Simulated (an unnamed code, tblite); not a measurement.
**V(NH2)3 (VN3H6): which spin state is lowest**

Aim: set other spin states of V(NH2)3 (VN3H6) against its triplet, on many levels of theory.

Program: unnamed code, Gaussian basis. Level of theory: as each input shows. These are calculated values, not measurements.

Plan: singlet, relaxed (GFN1-xTB, GFN2-xTB, PBE0-D4/def2-TZVP, PBE-D4/def2-TZVP, r2SCAN-D4/def2-TZVP, ωB97M-V/def2-TZVP, LC-ωPBE/def2-TZVP, B3LYP-D4/def2-TZVP, revPBE-D4/def2-TZVP, LDA/def2-TZVP); broken-symmetry singlet, at the geometry of the singlet (PBE0-D4/def2-TZVP, PBE-D4/def2-TZVP, r2SCAN-D4/def2-TZVP); the triplet's energies come from earlier runs.

## (1) The structure

The triplet was relaxed beforehand with PBE-D4/def2-SVP.

10 atoms, charge 0, spin multiplicity 3.

Atoms are counted from 1 here; the program's logs count them from 0.

Bond lengths: V1–N2 1.852 Å, V1–N5 1.860 Å, V1–N8 1.860 Å, N2–H3 1.028 Å, N2–H4 1.030 Å, N5–H6 1.028 Å, N5–H7 1.027 Å, N8–H9 1.028 Å, N8–H10 1.027 Å. Angles: N2–V1–N5 114.6°, N2–V1–N8 114.4°, N5–V1–N8 123.6°, V1–N2–H3 128.5°, V1–N2–H4 122.6°, H3–N2–H4 108.9°, V1–N5–H6 122.6°, V1–N5–H7 127.0°, H6–N5–H7 108.3°, V1–N8–H9 122.7°, V1–N8–H10 127.0°, H9–N8–H10 108.4°.

Formally the metal is d2. No spin-orbit coupling is included.

## (2) Relaxing the singlet

Contents of in.yaml:

```yaml
crystal:
  periodic: [false, false, false]
  atoms:
    - {symbol: V, position_ang: [-0.115841, 0.000884, 0.352881]}
    - {symbol: N, position_ang: [1.725875, -0.008711, 0.160514]}
    - {symbol: H, position_ang: [2.278112, -0.009378, -0.706288]}
    - {symbol: H, position_ang: [2.368409, -0.006058, 0.965066]}
    - {symbol: N, position_ang: [-0.920652, 1.642172, 0.009987]}
    - {symbol: H, position_ang: [-0.449759, 2.538360, 0.187011]}
    - {symbol: H, position_ang: [-1.735000, 1.817990, -0.589813]}
    - {symbol: N, position_ang: [-0.931664, -1.635331, 0.012667]}
    - {symbol: H, position_ang: [-0.465567, -2.534706, 0.185967]}
    - {symbol: H, position_ang: [-1.753913, -1.805222, -0.577993]}
basis:
  gaussian: {orbitals: def2-SVP}
hamiltonian: {xc: pbe, dispersion: d4}
scf: {lower_state_search: "off"}
output: {orbitals: {seedname: orbitals}}
relax: {f_tol: 0.02, max_steps: 100}
```

Command:

```sh
$ dft run in.yaml --threads 4 --pin off --events-out ev --progress --plain --max-ram 8704MiB
```

What it wrote:

```text
Functional definition: PBE
  name "PBE"
  cite "Perdew, Burke & Ernzerhof, Phys. Rev. Lett. 77, 3865 (1996) doi:10.1103/PhysRevLett.77.3865"
  parent pbe
  parameter kappa = 0.804
  parameter beta = 0.06672455060314922
  exchange = pbe_x(kappa = kappa, mu = beta*pi^2/3)
  correlation = pbe_c(beta = beta)
these checks for a lower state are left out or cut short: stability, starts, cluster_reference, orbital_swaps, neighbouring_geometries, increment
1246 factors; their error is unknown
mean field evaluation 1: about -30214.7985 eV, gradient 1.0e2 eV
mean field evaluation 2: about -29996.3108 eV, gradient 3.3e2 eV
mean field evaluation 4: about -30070.2482 eV, gradient 3.0e2 eV
mean field evaluation 8: about -30237.3595 eV, gradient 2.0e0 eV
mean field evaluation 16: about -30237.4819 eV, gradient 2.9e-5 eV
mean field -30237.48192819 eV, -1111.2069651597 hartree, gradient 1.1e-6 eV, S^2 0.000000; 0 other end points of the search recorded, 0 dependent functions left out
the calculation of the forces begins
reference -30237.48201216 eV, -1111.2069682456 hartree; 25, 25 occupied and 78, 78 virtual orbitals, 1246 factors
relax step   1: F+E_penalty+E_count = -30237.65715710 eV  Δ(F+E_penalty+E_count) = +0.000e0 eV  max|allowed force component| = 1.069e0 eV/Å  Δτ_max = 0.0000 Å  (66 SCF iters, accepted)
these checks for a lower state are left out or cut short: stability, starts, cluster_reference, orbital_swaps, neighbouring_geometries, increment
1246 factors; their error is unknown
mean field -30237.61899722 eV, -1111.2120023534 hartree, gradient 2.4e-6 eV, S^2 0.000000; 0 other end points of the search recorded, 0 dependent functions left out
the calculation of the forces begins
reference -30237.61908114 eV, -1111.2120054374 hartree; 25, 25 occupied and 78, 78 virtual orbitals, 1246 factors
relax step   2: F+E_penalty+E_count = -30237.79276141 eV  Δ(F+E_penalty+E_count) = -1.356e-1 eV  max|allowed force component| = 6.354e-1 eV/Å  Δτ_max = 0.1950 Å  (36 SCF iters, accepted)
these checks for a lower state are left out or cut short: stability, starts, cluster_reference, orbital_swaps, neighbouring_geometries, increment
1246 factors; their error is unknown
mean field evaluation 32: about -30237.6839 eV, gradient 4.0e-1 eV
mean field -30237.68460449 eV, -1111.2144133763 hartree, gradient 1.6e-6 eV, S^2 0.000000; 0 other end points of the search recorded, 0 dependent functions left out
the calculation of the forces begins
reference -30237.68468826 eV, -1111.2144164546 hartree; 25, 25 occupied and 78, 78 virtual orbitals, 1246 factors
relax step   3: F+E_penalty+E_count = -30237.85963654 eV  Δ(F+E_penalty+E_count) = -6.688e-2 eV  max|allowed force component| = 4.937e-1 eV/Å  Δτ_max = 0.1115 Å  (23 SCF iters, accepted)
these checks for a lower state are left out or cut short: stability, starts, cluster_reference, orbital_swaps, neighbouring_geometries, increment
1246 factors; their error is unknown
mean field -30237.71372191 eV, -1111.2154834217 hartree, gradient 2.8e-6 eV, S^2 0.000000; 0 other end points of the search recorded, 0 dependent functions left out
the calculation of the forces begins
reference -30237.71380429 eV, -1111.2154864491 hartree; 25, 25 occupied and 78, 78 virtual orbitals, 1246 factors
relax step   4: F+E_penalty+E_count = -30237.89125845 eV  Δ(F+E_penalty+E_count) = -3.162e-2 eV  max|allowed force component| = 6.243e-1 eV/Å  Δτ_max = 0.2000 Å  (29 SCF iters, accepted)
these checks for a lower state are left out or cut short: stability, starts, cluster_reference, orbital_swaps, neighbouring_geometries, increment
1246 factors; their error is unknown
mean field -30237.72313846 eV, -1111.2158294733 hartree, gradient 1.6e-6 eV, S^2 0.000000; 0 other end points of the search recorded, 0 dependent functions left out
the calculation of the forces begins
reference -30237.72322123 eV, -1111.2158325152 hartree; 25, 25 occupied and 78, 78 virtual orbitals, 1246 factors
relax step   5: F+E_penalty+E_count = -30237.89969341 eV  Δ(F+E_penalty+E_count) = -8.435e-3 eV  max|allowed force component| = 2.867e-1 eV/Å  Δτ_max = 0.2000 Å  (35 SCF iters, accepted)
these checks for a lower state are left out or cut short: stability, starts, cluster_reference, orbital_swaps, neighbouring_geometries, increment
1246 factors; their error is unknown
mean field -30237.73879162 eV, -1111.2164047167 hartree, gradient 3.0e-6 eV, S^2 0.000000; 0 other end points of the search recorded, 0 dependent functions left out
the calculation of the forces begins
reference -30237.73887402 eV, -1111.2164077445 hartree; 25, 25 occupied and 78, 78 virtual orbitals, 1246 factors
relax step   6: F+E_penalty+E_count = -30237.91579981 eV  Δ(F+E_penalty+E_count) = -1.611e-2 eV  max|allowed force component| = 1.745e-1 eV/Å  Δτ_max = 0.1544 Å  (28 SCF iters, accepted)
these checks for a lower state are left out or cut short: stability, starts, cluster_reference, orbital_swaps, neighbouring_geometries, increment
1246 factors; their error is unknown
mean field evaluation 64: about -30237.5302 eV, gradient 7.5e0 eV
mean field -30237.72718095 eV, -1111.2159780323 hartree, gradient 1.4e-6 eV, S^2 0.000000; 0 other end points of the search recorded, 0 dependent functions left out
the calculation of the forces begins
reference -30237.72726307 eV, -1111.2159810502 hartree; 25, 25 occupied and 78, 78 virtual orbitals, 1246 factors
relax step   7: F+E_penalty+E_count = -30237.90426298 eV  Δ(F+E_penalty+E_count) = +1.154e-2 eV  max|allowed force component| = 8.912e-1 eV/Å  Δτ_max = 0.1589 Å  (30 SCF iters, rejected (line search))
these checks for a lower state are left out or cut short: stability, starts, cluster_reference, orbital_swaps, neighbouring_geometries, increment
1246 factors; their error is unknown
mean field -30237.75611821 eV, -1111.2170414570 hartree, gradient 2.5e-6 eV, S^2 0.000000; 0 other end points of the search recorded, 0 dependent functions left out
the calculation of the forces begins
reference -30237.75620014 eV, -1111.2170444678 hartree; 25, 25 occupied and 78, 78 virtual orbitals, 1246 factors
relax step   8: F+E_penalty+E_count = -30237.93340569 eV  Δ(F+E_penalty+E_count) = -1.761e-2 eV  max|allowed force component| = 2.902e-1 eV/Å  Δτ_max = 0.0795 Å  (29 SCF iters, accepted)
these checks for a lower state are left out or cut short: stability, starts, cluster_reference, orbital_swaps, neighbouring_geometries, increment
1246 factors; their error is unknown
mean field -30237.77380365 eV, -1111.2176913850 hartree, gradient 1.4e-6 eV, S^2 0.000000; 0 other end points of the search recorded, 0 dependent functions left out
the calculation of the forces begins
reference -30237.77388535 eV, -1111.2176943873 hartree; 25, 25 occupied and 78, 78 virtual orbitals, 1246 factors
relax step   9: F+E_penalty+E_count = -30237.95136476 eV  Δ(F+E_penalty+E_count) = -1.796e-2 eV  max|allowed force component| = 5.567e-1 eV/Å  Δτ_max = 0.0984 Å  (29 SCF iters, accepted)
these checks for a lower state are left out or cut short: stability, starts, cluster_reference, orbital_swaps, neighbouring_geometries, increment
1246 factors; their error is unknown
mean field -30237.78521624 eV, -1111.2181107899 hartree, gradient 2.4e-6 eV, S^2 0.000000; 0 other end points of the search recorded, 0 dependent functions left out
the calculation of the forces begins
reference -30237.78529790 eV, -1111.2181137909 hartree; 25, 25 occupied and 78, 78 virtual orbitals, 1246 factors
relax step  10: F+E_penalty+E_count = -30237.96345600 eV  Δ(F+E_penalty+E_count) = -1.209e-2 eV  max|allowed force component| = 5.291e-1 eV/Å  Δτ_max = 0.0661 Å  (23 SCF iters, accepted)
these checks for a lower state are left out or cut short: stability, starts, cluster_reference, orbital_swaps, neighbouring_geometries, increment
1246 factors; their error is unknown
mean field evaluation 96: about -30237.8275 eV, gradient 2.5e0 eV
mean field -30237.79753746 eV, -1111.2185635862 hartree, gradient 2.4e-6 eV, S^2 0.000000; 0 other end points of the search recorded, 0 dependent functions left out
the calculation of the forces begins
reference -30237.79761910 eV, -1111.2185665864 hartree; 25, 25 occupied and 78, 78 virtual orbitals, 1246 factors
relax step  11: F+E_penalty+E_count = -30237.97637414 eV  Δ(F+E_penalty+E_count) = -1.292e-2 eV  max|allowed force component| = 2.252e-1 eV/Å  Δτ_max = 0.0357 Å  (23 SCF iters, accepted)
these checks for a lower state are left out or cut short: stability, starts, cluster_reference, orbital_swaps, neighbouring_geometries, increment
1246 factors; their error is unknown
mean field -30237.79945199 eV, -1111.2186339439 hartree, gradient 9.5e-7 eV, S^2 0.000000; 0 other end points of the search recorded, 0 dependent functions left out
the calculation of the forces begins
reference -30237.79953364 eV, -1111.2186369446 hartree; 25, 25 occupied and 78, 78 virtual orbitals, 1246 factors
relax step  12: F+E_penalty+E_count = -30237.97871730 eV  Δ(F+E_penalty+E_count) = -2.343e-3 eV  max|allowed force component| = 1.705e-1 eV/Å  Δτ_max = 0.0519 Å  (23 SCF iters, accepted)
these checks for a lower state are left out or cut short: stability, starts, cluster_reference, orbital_swaps, neighbouring_geometries, increment
1246 factors; their error is unknown
mean field -30237.80244050 eV, -1111.2187437699 hartree, gradient 1.8e-6 eV, S^2 0.000000; 0 other end points of the search recorded, 0 dependent functions left out
the calculation of the forces begins
reference -30237.80252232 eV, -1111.2187467767 hartree; 25, 25 occupied and 78, 78 virtual orbitals, 1246 factors
relax step  13: F+E_penalty+E_count = -30237.98147621 eV  Δ(F+E_penalty+E_count) = -2.759e-3 eV  max|allowed force component| = 9.033e-2 eV/Å  Δτ_max = 0.0403 Å  (23 SCF iters, accepted)
these checks for a lower state are left out or cut short: stability, starts, cluster_reference, orbital_swaps, neighbouring_geometries, increment
1246 factors; their error is unknown
mean field -30237.80357040 eV, -1111.2187852927 hartree, gradient 2.3e-6 eV, S^2 0.000000; 0 other end points of the search recorded, 0 dependent functions left out
the calculation of the forces begins
reference -30237.80365217 eV, -1111.2187882978 hartree; 25, 25 occupied and 78, 78 virtual orbitals, 1246 factors
relax step  14: F+E_penalty+E_count = -30237.98262716 eV  Δ(F+E_penalty+E_count) = -1.151e-3 eV  max|allowed force component| = 6.449e-2 eV/Å  Δτ_max = 0.0212 Å  (24 SCF iters, accepted)
these checks for a lower state are left out or cut short: stability, starts, cluster_reference, orbital_swaps, neighbouring_geometries, increment
1246 factors; their error is unknown
mean field evaluation 128: about -30237.8038 eV, gradient 2.4e-3 eV
mean field -30237.80380943 eV, -1111.2187940770 hartree, gradient 2.5e-6 eV, S^2 0.000000; 0 other end points of the search recorded, 0 dependent functions left out
the calculation of the forces begins
reference -30237.80389119 eV, -1111.2187970816 hartree; 25, 25 occupied and 78, 78 virtual orbitals, 1246 factors
relax step  15: F+E_penalty+E_count = -30237.98297481 eV  Δ(F+E_penalty+E_count) = -3.477e-4 eV  max|allowed force component| = 2.097e-2 eV/Å  Δτ_max = 0.0106 Å  (24 SCF iters, accepted)
these checks for a lower state are left out or cut short: stability, starts, cluster_reference, orbital_swaps, neighbouring_geometries, increment
1246 factors; their error is unknown
mean field -30237.80397654 eV, -1111.2188002181 hartree, gradient 2.4e-6 eV, S^2 0.000000; 0 other end points of the search recorded, 0 dependent functions left out
the calculation of the forces begins
reference -30237.80405834 eV, -1111.2188032242 hartree; 25, 25 occupied and 78, 78 virtual orbitals, 1246 factors
relax step  16: F+E_penalty+E_count = -30237.98305113 eV  Δ(F+E_penalty+E_count) = -7.632e-5 eV  max|allowed force component| = 4.596e-3 eV/Å  Δτ_max = 0.0062 Å  (25 SCF iters, accepted)
Total energy: -30237.98313293 eV, -1111.2253840942 hartree
Atom 0 at     0.075418     0.000540    -0.252009 Å, force     0.002987     0.003795     0.001103 eV/Å
Atom 1 at     1.791377    -0.006594     0.260755 Å, force    -0.002657    -0.001660     0.002607 eV/Å
Atom 2 at     2.342390    -0.013090    -0.632474 Å, force    -0.000665     0.000065     0.000316 eV/Å
Atom 3 at     2.429006    -0.006680     1.059177 Å, force     0.000554     0.000871    -0.002394 eV/Å
Atom 4 at    -0.868481     1.558861    -0.090112 Å, force    -0.000493    -0.002415    -0.001765 eV/Å
Atom 5 at    -0.603600     2.459935     0.317178 Å, force     0.004596     0.003835     0.002692 eV/Å
Atom 6 at    -1.830436     1.613326    -0.452529 Å, force    -0.003680    -0.001253    -0.001920 eV/Å
Atom 7 at    -0.878031    -1.551593    -0.087187 Å, force    -0.001399     0.000129    -0.001932 eV/Å
Atom 8 at    -0.614313    -2.453836     0.318292 Å, force     0.003872    -0.004451     0.002474 eV/Å
Atom 9 at    -1.843331    -1.600871    -0.441091 Å, force    -0.003115     0.001084    -0.001183 eV/Å
Dipole moment:    -0.082156    -0.000276     0.060548 e Å
Checks for a lower state left out: stability, starts, cluster_reference, orbital_swaps, neighbouring_geometries, increment
```

Run time: 8.5 s. Hardware: 4 threads of Intel Xeon 6975P-C, shared host.

Step by step: (the energy doesn't fall at every step)

| step | energy from step 1 (eV) | largest force component (eV/Å) |
| --- | --- | --- |
| 1 | 0.0000 | 1.0688 |
| 2 | -0.1356 | 0.6354 |
| 3 | -0.2025 | 0.4937 |
| 4 | -0.2341 | 0.6243 |
| 5 | -0.2425 | 0.2867 |
| 6 | -0.2586 | 0.1745 |
| 7 | -0.2471 | 0.8912 |
| 8 | -0.2762 | 0.2902 |
| 9 | -0.2942 | 0.5567 |
| 10 | -0.3063 | 0.5291 |
| 11 | -0.3192 | 0.2252 |
| 12 | -0.3216 | 0.1705 |
| 13 | -0.3243 | 0.0903 |
| 14 | -0.3255 | 0.0645 |
| 15 | -0.3258 | 0.0210 |
| 16 | -0.3259 | 0.0046 |

Close pairs (by a distance rule), those that changed most:

| bond | before (Å) | after (Å) | change (Å) |
| --- | --- | --- | --- |
| V1–H3 | 2.618 | 2.299 | -0.319 |
| V1–N2 | 1.852 | 1.791 | -0.061 |
| V1–N5 | 1.860 | 1.829 | -0.031 |
| V1–N8 | 1.860 | 1.829 | -0.031 |
| N2–H3 | 1.028 | 1.050 | +0.022 |
| N2–H4 | 1.030 | 1.022 | -0.008 |
| N5–H6 | 1.028 | 1.024 | -0.004 |
| N8–H9 | 1.028 | 1.024 | -0.004 |

## (3) Singlet, GFN1-xTB

Tight binding, by tblite at 300 K electronic temperature and without a spin-polarisation term:

```python
tblite.interface.Calculator('GFN1-xTB', numbers, positions, charge=0, uhf=0).singlepoint()
```

Energy -386.0717 eV, HOMO -9.80 eV, LUMO -8.83 eV.

## (4) Singlet, GFN2-xTB

Tight binding, by tblite at 300 K electronic temperature and without a spin-polarisation term:

```python
tblite.interface.Calculator('GFN2-xTB', numbers, positions, charge=0, uhf=0).singlepoint()
```

Energy -372.5221 eV, HOMO -8.17 eV, LUMO -7.43 eV.

## (5) Singlet, PBE0-D4/def2-TZVP

start.molden holds the orbitals of an earlier run on this state, given as this run's starting guess.

Contents of in.yaml:

```yaml
crystal:
  periodic: [false, false, false]
  atoms:
    - {symbol: V, position_ang: [0.075418, 0.000540, -0.252009]}
    - {symbol: N, position_ang: [1.791377, -0.006594, 0.260755]}
    - {symbol: H, position_ang: [2.342390, -0.013090, -0.632474]}
    - {symbol: H, position_ang: [2.429006, -0.006680, 1.059177]}
    - {symbol: N, position_ang: [-0.868481, 1.558861, -0.090112]}
    - {symbol: H, position_ang: [-0.603600, 2.459935, 0.317178]}
    - {symbol: H, position_ang: [-1.830436, 1.613326, -0.452529]}
    - {symbol: N, position_ang: [-0.878031, -1.551593, -0.087187]}
    - {symbol: H, position_ang: [-0.614313, -2.453836, 0.318292]}
    - {symbol: H, position_ang: [-1.843331, -1.600871, -0.441091]}
basis:
  gaussian: {orbitals: def2-TZVP, initial_orbitals: start.molden}
hamiltonian: {xc: pbe0, dispersion: d4}
scf: {omitted_lower_state_checks: [starts]}
output: {orbitals: {seedname: orbitals}}
```

Launched as before.

What it wrote:

```text
Functional definition: PBE0
  name "PBE0"
  cite "Adamo & Barone, J. Chem. Phys. 110, 6158 (1999) doi:10.1063/1.478522"
  cite "Perdew, Burke & Ernzerhof, Phys. Rev. Lett. 77, 3865 (1996) doi:10.1103/PhysRevLett.77.3865"
  parent pbe
  parameter a = 0.25
  parameter kappa = 0.804
  parameter beta = 0.06672455060314922
  exchange = (1 - a)*pbe_x(kappa = kappa, mu = beta*pi^2/3) + a*exact_x
  correlation = pbe_c(beta = beta)
these checks for a lower state are left out or cut short: starts
1236 factors; their error is unknown
mean field evaluation 1: about -30243.3438 eV, gradient 1.2e2 eV
mean field evaluation 2: about -30246.4574 eV, gradient 4.6e0 eV
mean field evaluation 4: about -30246.6660 eV, gradient 5.1e-3 eV
mean field evaluation 8: about -30246.7430 eV, gradient 1.8e-5 eV
mean field -30246.74296261 eV, -1111.5473018972 hartree, gradient 1.8e-5 eV, S^2 0.000000; 0 other end points of the search recorded, 0 dependent functions left out
reference -30246.74300678 eV, -1111.5473035203 hartree; 25, 25 occupied and 149, 149 virtual orbitals, 1236 factors
Total energy: -30246.89499894 eV, -1111.5528891291 hartree
Checks for a lower state left out: starts
```

It took 1.4 s on 4 threads of Intel Xeon 6975P-C, shared host.

HOMO -4.54 eV, LUMO -0.83 eV.

## (6) Singlet, PBE-D4/def2-TZVP

in.yaml, as its differences from that of step 5:

```diff
@@ -15,3 +15,3 @@
   gaussian: {orbitals: def2-TZVP, initial_orbitals: start.molden}
-hamiltonian: {xc: pbe0, dispersion: d4}
+hamiltonian: {xc: pbe, dispersion: d4}
 scf: {omitted_lower_state_checks: [starts]}
```

Same command.

What it wrote:

```text
Functional definition: PBE
  name "PBE"
  cite "Perdew, Burke & Ernzerhof, Phys. Rev. Lett. 77, 3865 (1996) doi:10.1103/PhysRevLett.77.3865"
  parent pbe
  parameter kappa = 0.804
  parameter beta = 0.06672455060314922
  exchange = pbe_x(kappa = kappa, mu = beta*pi^2/3)
  correlation = pbe_c(beta = beta)
these checks for a lower state are left out or cut short: starts
1163 factors; their error is unknown
mean field evaluation 1: about -30246.6460 eV, gradient 1.1e1 eV
mean field evaluation 2: about -30246.9175 eV, gradient 5.2e-1 eV
mean field evaluation 4: about -30246.9053 eV, gradient 3.4e-1 eV
mean field evaluation 8: about -30246.9055 eV, gradient 1.2e-5 eV
mean field -30246.90546863 eV, -1111.5532738833 hartree, gradient 1.2e-5 eV, S^2 0.000000; 0 other end points of the search recorded, 0 dependent functions left out
reference -30246.90553282 eV, -1111.5532762423 hartree; 25, 25 occupied and 149, 149 virtual orbitals, 1163 factors
Total energy: -30247.08460744 eV, -1111.5598571130 hartree
Checks for a lower state left out: starts
```

It took 0.85 s on 4 threads of Intel Xeon 6975P-C, shared host.

From the report: HOMO -2.89 eV, LUMO -2.31 eV.

## (7) Singlet, r2SCAN-D4/def2-TZVP

in.yaml, as its differences from that of step 6:

```diff
@@ -15,3 +15,3 @@
   gaussian: {orbitals: def2-TZVP, initial_orbitals: start.molden}
-hamiltonian: {xc: pbe, dispersion: d4}
+hamiltonian: {xc: r2scan, dispersion: d4}
 scf: {omitted_lower_state_checks: [starts]}
```

The command is unchanged.

What it wrote:

```text
Functional definition: r2SCAN
  name "r2SCAN"
  cite "Furness, Kaplan, Ning, Perdew & Sun, J. Phys. Chem. Lett. 11, 8208 (2020) doi:10.1021/acs.jpclett.0c02405"
  cite "Furness, Kaplan, Ning, Perdew & Sun, J. Phys. Chem. Lett. 11, 9248 (2020) doi:10.1021/acs.jpclett.0c03077"
  parent r2scan
  parameter k0 = 0.174
  parameter k1 = 0.065
  parameter a1 = 4.9479
  exchange = r2scan_x(k0 = k0, k1 = k1, a1 = a1)
  correlation = r2scan_c
these checks for a lower state are left out or cut short: starts
1163 factors; their error is unknown
mean field evaluation 1: about -30254.7580 eV, gradient 5.8e0 eV
mean field evaluation 2: about -30254.8619 eV, gradient 2.1e-1 eV
mean field evaluation 4: about -30254.8494 eV, gradient 3.0e-3 eV
mean field -30254.84941001 eV, -1111.8452083444 hartree, gradient 3.8e-5 eV, S^2 0.000000; 0 other end points of the search recorded, 0 dependent functions left out
reference -30254.84943126 eV, -1111.8452091252 hartree; 25, 25 occupied and 149, 149 virtual orbitals, 1163 factors
Total energy: -30254.89400448 eV, -1111.8468471609 hartree
Checks for a lower state left out: starts
```

Wall time 1.6 s (4 threads of Intel Xeon 6975P-C, shared host).

Report: HOMO -3.13 eV, LUMO -2.03 eV.

(Continued in part 2 of 2.)
